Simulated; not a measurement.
# Ne⁴⁺ in [He] 2s2 2p2: an all-electron calculation

What are the levels of the neon ion Ne4+, how large are its shells, and how does its energy divide?

The numbers are computed with a radial shooting solver on a logarithmic mesh, Libxc functionals (scalar-relativistic Kohn-Sham, OLYP, spin-unpolarised, spherical densities, finite nucleus), except any that are marked as measured or tabulated.

## (1) Starting point

```
element            : neon (Z = 10)
charge             : +4
electrons          : 6
configuration      : [He] 2s2 2p2
nuclear rms radius : 3.0055 fm
```

Outer shells as boxes (Hund's rule):

Ne⁴⁺
```
[He] core
2s [↑↓]
2p [↑ ][↑ ][  ]
```

## (2) The calculation

Settings of this run:

```text
Z 10
configuration [He] 2s2 2p2
relativity scalar-relativistic
functional optx,lyp
spin unpolarised
nucleus finite rms 3.0055 fm
c 137.035999084
```

What does the calculation give?

**Answer**, as computed:

| quantity | value |
| --- | --- |
| total energy | -120.71710 hartree |
| exchange-correlation share of it | 7.91 % |
| −T/E | 1.0008 |
| highest occupied level | 2p, -109.19 eV |
| most extended occupied level | 2s, <r> = 0.763 bohr |
| radius at density 0.001 e/bohr³ | 2.02 bohr |
| maxima of the radial density | 2 |
| ionisation energy, NIST | 126.25 (exp.) eV |

What this shows: 2 principal shells are occupied and 2 maxima appear in the radial density. The top level binds by 109.19 eV, 86 % of the NIST ionisation energy of 126.25 eV; the potential of a semilocal functional falls off too fast, so its top eigenvalue is too shallow. Spin polarisation and multiplet splitting are left out.

**Sources of the measured values.**

From NIST: ionisation energy of Ne⁴⁺ 126.247 eV.

Timing: the run behind this needed 0.04 s of wall time on one thread (processor not recorded).
